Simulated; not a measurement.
**AlGaN₂: a normal mode against strain**

How does the energy of AlGaN2 (P-4m2, No. 115; 4 atoms in the cell) change over two coordinates at once? A grid of runs gives the map.

Method: DFT PBE, scalar-relativistic, plane waves, PAW.

1 further run of the same task is left out (set aside as unsound or not needed).

## 1. The system as given

It takes space group P-4m2 (No. 115, tetragonal). The conventional cell has a = 3.168 Å, b = 3.168 Å, c = 4.463 Å, α = 90.00°, β = 90.00°, γ = 90.00°. Al (site symmetry -4m2) is surrounded by 4 N at 1.91 Å. Around Ga (site symmetry -4m2) lie 4 N at 1.97 Å. N (site symmetry 2mm) has 2 Al at 1.91 Å and 2 Ga at 1.97 Å as nearest neighbours.

Structure file:

```
CELL_PARAMETERS angstrom
3.16831 0.00000 0.00000
0.00000 3.16831 0.00000
0.00000 0.00000 4.46289
ATOMIC_POSITIONS crystal
Al 0.50000 0.50000 0.50000
Ga 0.00000 0.00000 0.00000
N 0.50000 0.00000 0.73827
N 0.00000 0.50000 0.26173
```

It goes back to an entry of the Materials Project, which need not be the stable form.

This cell was relaxed beforehand with the same method: volume 11.20 Å³/atom, gap on the mesh 2.65 eV.

## 2. Plan of the scan

The energy is mapped over a normal mode and a strain (zone-centre modes of the cell shown) (x along [1 0 0], y along [0 1 0], z along [0 0 1] of the conventional cell).

- amplitude of mode 4 (250 cm⁻¹), largest displacement in the unstrained cell: 7 values from −0.15 to 0.15 Å
- equal normal strain along x and y: 7 values from −4.00 to 4.00 %

Nothing else is relaxed (the pattern is fixed in fractional coordinates). Energies count from the relaxed high-symmetry cell. Points are written as (first, second).

The modes come from a phonon run on the reference cell, made beforehand.

The patterns, per unit of each coordinate (Å):

```
atom      x1     y1     z1
 Al1   1.000  0.000  0.000
 Ga2  -0.546  0.000  0.000
  N3  -0.060  0.000  0.000
  N4   0.850  0.000  0.000
```

Of the runs on the grid, 7 are shown in the steps below; the others differ only in the two coordinates.

## 3. Grid point (−0.10 Å, 4.00 %)

input.yaml

```yaml
crystal:
  lattice:
    - [3.2950434189, 0.0, 0.0]
    - [0.0, 3.2950434189, 0.0]
    - [0.0, 0.0, 4.4628929242]
  atoms:
    - { symbol: Al, position: [0.4684374417, 0.5, 0.5] }
    - { symbol: Ga, position: [0.0172238109, 0.0, 0.0] }
    - { symbol: "N", position: [0.5019018598, 0.0, 0.738273925] }
    - { symbol: "N", position: [-0.0268386335, 0.5, 0.261726075] }
basis:
  ecutwfc: 520.0
kpoints:
  mp_grid: { grid: [8, 8, 6] }
hamiltonian:
  xc: pbe
  pseudopotentials: { kind: paw }
scf:
  occupations: { method: gaussian, width: 0.05 }
output:
  forces: true
  stress: true
  eigenvalues: true
```

Launch:

```sh
dft run input.yaml --threads 1 --pin off --max-ram 2048MiB --backend cpu --events-out ev --progress --plain --runs-dir out
```

Log, cut to the lines that bear on the results:

```text
Warning: RAYON_NUM_THREADS=1 ignored (pool sized by the plan → 1); use --threads N
[...]
Pseudopotentials: kind: paw
Pseudopotential: Al, paw, valence charge 3, recommended cutoff 420 eV (normal), Al.paw
Pseudopotential: Ga, paw, valence charge 13, recommended cutoff 420 eV (normal), Ga.paw
Pseudopotential: N, paw, valence charge 5, recommended cutoff 420 eV (normal), N.paw
Functional definition: PBE
[...]
Crystal: 4 atoms, lattice volume = 48.455 Å³
Basis set: ecut = 520 eV, 1289 PW (Γ), exchange–correlation on 50×50×72 points (8 copies of the dense FFT grid, shifted against one another)
Bands: 17, of which v1, the nominal top of the filled ones, is band 13 counted from 1 (12 counted from 0)
Symmetry: 2 space group operations
Space group: Pm (ITA 6), of the structure as read, at distance tolerance 3.6e-5 Å
k-points: 130 of 384 (time reversal used)
[...]
SCF iter   1: F=—  HF=-5091.881249 eV  |F-HF|=—  |Δ(HF+E_count)|=         —  Δρ=1.11e-3  dr2=3.80e-4  ethr=1.77e-3  ⟨swp⟩=5.4  Hψ=10980  notcnv=0
[...]
SCF iter   6: F=-5091.881973 eV  HF=-5091.881973 eV  |F-HF|=1.36e-10  |Δ(HF+E_count)|=   7.29e-9  Δρ=3.72e-6  dr2=2.23e-9  ethr=1.27e-10  ⟨swp⟩=2.0  Hψ=8037  notcnv=0
[...]
SCF converged after 6 iterations
Free energy (F): -5091.881973 eV
[...]
E sigma→0 (E₀):  -5091.881973 eV
Fermi energy:    8.141119 eV
[...]
--- Forces (eV/Å), atoms counted from 1 ---
  atom   1  Al     0.59552483     0.00000000     0.01969013
  atom   2  Ga    -0.80485468     0.00000000     0.07880093
  atom   3  N     -0.17130316     0.00000000    -0.12625429
  atom   4  N      0.38063731     0.00000000     0.02776584
[...]
--- Stress (GPa, compression-positive) ---
      -14.160825       0.000000      -0.721695
        0.000000     -13.969340       0.000000
       -0.721665       0.000000      -8.651883
  P = ⅓ Tr σ = -12.2607 GPa (-122.607 kbar)
--- Band table (eV; the first three rows and the last of 130) ---
  k-point 0: bands = ["-7.6554", "-6.6990", "-5.9593", "-5.9581", "-5.9216", "-5.8113", "-4.4641", "2.2068", "4.8746", "4.8823", "7.0529", "7.0614", "7.1001", "9.1821", "10.4818", "13.7368", "17.6103"]
[...]
```

Run time: 24 s. Hardware: 1 thread of Arm Neoverse N1, shared host; peak memory 0.43 GiB.

On the map this point reads 240 meV.

## 4. The run at (−0.10 Å, −4.00 %)

Edit input.yaml of step 3 so:

```diff
@@ -2,4 +2,4 @@
   lattice:
-    - [3.2950434189, 0.0, 0.0]
-    - [0.0, 3.2950434189, 0.0]
+    - [3.0415785405, 0.0, 0.0]
+    - [0.0, 3.0415785405, 0.0]
     - [0.0, 0.0, 4.4628929242]
```

Launch:

```sh
dft run input.yaml --threads 1 --pin off --max-ram 2048MiB --backend cpu --events-out ev --progress --plain --runs-dir out
```

Log, cut to the lines that bear on the results:

```text
[...]
SCF converged after 6 iterations
Free energy (F): -5091.861703 eV
[...]
E sigma→0 (E₀):  -5091.861703 eV
Fermi energy:    10.802760 eV
[...]
--- Forces (eV/Å), atoms counted from 1 ---
  atom   1  Al     0.62396784     0.00000000     0.03954364
  atom   2  Ga    -0.93494099     0.00000000     0.12393922
  atom   3  N      0.16308845     0.00000000    -0.01741282
  atom   4  N      0.14787913     0.00000000    -0.14607031
[...]
--- Stress (GPa, compression-positive) ---
       19.230747       0.000000      -1.724562
        0.000000      19.022313       0.000000
       -1.724516       0.000000      14.231619
  P = ⅓ Tr σ = 17.4949 GPa (174.949 kbar)
--- Band table (eV; the first three rows and the last of 130) ---
  k-point 0: bands = ["-6.7517", "-5.1199", "-3.8793", "-3.8763", "-3.8382", "-3.6637", "-2.7334", "3.1456", "6.9397", "6.9551", "8.7744", "9.1984", "9.2371", "12.3684", "12.9358", "17.5269", "20.8399"]
[...]
```

Wall time 19 s (1 thread of Arm Neoverse N1, shared host); peak memory 0.41 GiB.

That is 260 meV from the zero.

## 5. Grid point (−0.10 Å, −1.33 %)

Edit input.yaml of step 4 so:

```diff
@@ -2,4 +2,4 @@
   lattice:
-    - [3.0415785405, 0.0, 0.0]
-    - [0.0, 3.0415785405, 0.0]
+    - [3.1261724437, 0.0, 0.0]
+    - [0.0, 3.1261724437, 0.0]
     - [0.0, 0.0, 4.4628929242]
@@ -23 +23,5 @@
   eigenvalues: true
+  write_density: true
+  write_potential: true
+  elf: true
+  volumetric_format: npy
```

Launch:

```sh
dft run input.yaml --threads 1 --pin off --max-ram 2048MiB --backend cpu --events-out ev --progress --plain --runs-dir out
```

Log:

```text
[... 35 lines left out ...]
SCF 1 converged in 6 iterations: F = -5092.036562 eV  dr2 = 1.63e-9
SCF converged after 6 iterations
Free energy (F): -5092.036562 eV
Harris-Foulkes:  -5092.036562 eV  (|F-HF|=1.75e-10)
Internal energy: -5092.036562 eV  (E = F + TS)
E sigma→0 (E₀):  -5092.036562 eV
Fermi energy:    9.847543 eV
--- Per-component energies (eV) ---
  E_band       = 1.774657
  E_kinetic    = 406.331112
  E_local      = -2466.853616  (includes V_loc(G=0)·N_el)
  E_nonlocal   = 530.425197
  E_hartree    = 1117.524489
  E_xc         = -230.603674
  E_vxc        = -242.060013  (∫ρ·V_xc dr)
  E_paw        = -2715.779507  (= ΣΔE_a)
  E_vpaw       = -461.115657  (= ΣTr[D̂ρ^β])
  E_aug_tail   = 0.000006  (compensation charges beyond the density's cutoff)
  E_ewald      = -1733.080570
  E_smearing   = -0.000000  (= −TS)
  E_closure    = -0.000000  (closes the sum)
  Σ components = -5092.036562   (vs F -5092.036562, Δ=0.00e0)
--- Forces (eV/Å), atoms counted from 1 ---
  atom   1  Al     0.62151105     0.00000000     0.03183345
  atom   2  Ga    -0.89783592     0.00000000     0.10709574
  atom   3  N      0.03854314     0.00000000    -0.05470111
  atom   4  N      0.23778275     0.00000000    -0.08422797
  max |Σ_I F_I| component: 1.02e-6 eV/Å
--- Stress (GPa, compression-positive) ---
        5.519443       0.000000      -1.338293
        0.000000       5.470945       0.000000
       -1.338253       0.000000       4.398049
  P = ⅓ Tr σ = 5.1295 GPa (51.295 kbar)
--- Band table (eV; the first three rows and the last of 130) ---
  k-point 0: bands = ["-7.0783", "-5.6662", "-4.6109", "-4.6092", "-4.5675", "-4.4224", "-3.3474", "2.8069", "6.1835", "6.1963", "8.1580", "8.4211", "8.4603", "11.2348", "12.0311", "16.1867", "19.6750"]
  k-point 1: bands = ["-6.9624", "-5.7000", "-4.6113", "-4.6109", "-4.5650", "-4.4223", "-3.5892", "3.1416", "6.3017", "6.3124", "7.5813", "8.2515", "8.2855", "11.7976", "12.4228", "16.3199", "19.2289"]
  k-point 2: bands = ["-6.6516", "-5.8313", "-4.6141", "-4.6102", "-4.5547", "-4.4223", "-4.0609", "3.9259", "6.5103", "6.6242", "6.6445", "7.8327", "7.8535", "12.8682", "13.2917", "16.5608", "18.1210"]
  k-point 129: bands = ["-5.6858", "-5.6571", "-4.6241", "-4.4552", "-4.4372", "-3.0287", "-3.0166", "3.3138", "4.0674", "4.4954", "5.1306", "5.2229", "5.2995", "14.4696", "14.4931", "17.2471", "19.0345"]
```

Run time: 26 s. Hardware: 1 thread of Arm Neoverse N1, shared host; peak memory 0.41 GiB.

Density in a lattice plane of the grid's cell (edges 3.13 and 4.46 Å, at 0.000 of the third edge), which holds Ga and N.

Ten even steps from ' ' (0.05 e/Å³) to '@' (51.03 e/Å³):
```
++==..                        --
....                            
                                
                                
                                
                                
                                
                                
                                
                                
                                
                                
                                
                                
                                
                                
                                
....                            
++==..                        --
@@%%::                      ..++
```
Columns run along the first of these edges and rows up along the second, over one cell in 16 and 20 even steps from the bottom left corner. Atoms in the plane (fractional): Ga at (0.02, 0.00), N at (0.50, 0.74).

ELF in the same plane.

Ten even steps from ' ' (0.00) to '@' (0.83):
```
      ..::==**##%%##**==::::    
    ..::==**%%@@@@@@@@##==::..  
....::--**@@@@%%%%%%@@@@##--::::
::::--++%%@@%%++--++%%@@@@++--::
..::--**%%@@##::  ::##@@@@##==::
....--**%%@@##--..--##@@@@##==..
  ..::++##@@%%%%##%%@@@@%%**--..
    ..==**%%@@@@@@@@@@%%**==..  
    ..::++##%%@@@@@@%%##==::    
      ..::==**##%%##**==::..    
        ..::--==++==--..        
          ....::::....          
                                
..........                ......
............            ........
::::::::::....        ....::::::
....::::::::....    ....::::::::
    ..::::::............::::..  
      ..::::::::::::::::::::    
--..  ..::::--++++==--::::..    
```
Columns run along the first of these edges and rows up along the second, over one cell in 16 and 20 even steps from the bottom left corner. Atoms in the plane (fractional): Ga at (0.02, 0.00), N at (0.50, 0.74).

Both are smooth fields of the valence electrons: close to the nuclei they are not physical.

Outside the cores ELF peaks at 0.90 on the N–Al line, 0.8 Å from N; 0.84 on the N–Ga line, 0.7 Å from N; 0.83 in the shell around N, 0.7 Å from N.

That is 86 meV from the zero.

## 6. Point (−0.10 Å, 1.33 %)

Edit input.yaml of step 5 so:

```diff
@@ -2,4 +2,4 @@
   lattice:
-    - [3.1261724437, 0.0, 0.0]
-    - [0.0, 3.1261724437, 0.0]
+    - [3.2104495157, 0.0, 0.0]
+    - [0.0, 3.2104495157, 0.0]
     - [0.0, 0.0, 4.4628929242]
@@ -23,5 +23 @@
   eigenvalues: true
-  write_density: true
-  write_potential: true
-  elf: true
-  volumetric_format: npy
```

Launch:

```sh
dft run input.yaml --threads 1 --pin off --max-ram 2048MiB --backend cpu --events-out ev --progress --plain --runs-dir out
```

Log, cut to the lines that bear on the results:

```text
Warning: RAYON_NUM_THREADS=1 ignored (pool sized by the plan → 1); use --threads N
[...]
Pseudopotentials: kind: paw
Pseudopotential: Al, paw, valence charge 3, recommended cutoff 420 eV (normal), Al.paw
Pseudopotential: Ga, paw, valence charge 13, recommended cutoff 420 eV (normal), Ga.paw
Pseudopotential: N, paw, valence charge 5, recommended cutoff 420 eV (normal), N.paw
Functional definition: PBE
[...]
Crystal: 4 atoms, lattice volume = 45.999 Å³
Basis set: ecut = 520 eV, 1245 PW (Γ), exchange–correlation on 48×48×72 points (8 copies of the dense FFT grid, shifted against one another)
Bands: 17, of which v1, the nominal top of the filled ones, is band 13 counted from 1 (12 counted from 0)
Symmetry: 2 space group operations
Space group: Pm (ITA 6), of the structure as read, at distance tolerance 3.6e-5 Å
k-points: 130 of 384 (time reversal used)
[...]
SCF iter   6: F=-5092.033972 eV  HF=-5092.033972 eV  |F-HF|=6.76e-10  |Δ(HF+E_count)|=   1.95e-8  Δρ=3.40e-6  dr2=1.75e-9  ethr=8.23e-11  ⟨swp⟩=2.0  Hψ=8167  notcnv=0
[...]
SCF converged after 6 iterations
Free energy (F): -5092.033972 eV
[...]
E sigma→0 (E₀):  -5092.033972 eV
Fermi energy:    8.964872 eV
[...]
--- Forces (eV/Å), atoms counted from 1 ---
  atom   1  Al     0.61170490     0.00000000     0.02526612
  atom   2  Ga    -0.85415917     0.00000000     0.09211351
  atom   3  N     -0.07247451     0.00000000    -0.09136898
  atom   4  N      0.31493274     0.00000000    -0.02600910
[...]
--- Stress (GPa, compression-positive) ---
       -5.428905       0.000000      -1.006398
        0.000000      -5.345164       0.000000
       -1.006363       0.000000      -3.058024
  P = ⅓ Tr σ = -4.6107 GPa (-46.107 kbar)
--- Band table (eV; the first three rows and the last of 130) ---
  k-point 0: bands = ["-7.3777", "-6.1904", "-5.3014", "-5.3010", "-5.2599", "-5.1355", "-3.9226", "2.4962", "5.4994", "5.5097", "7.5876", "7.7124", "7.7522", "10.1775", "11.2184", "14.9275", "18.6043"]
[...]
```

Run time: 19 s. Hardware: 1 thread of Arm Neoverse N1, shared host; peak memory 0.42 GiB.

Energy on the map's scale: 88 meV.

(Continued in part 2 of 2.)
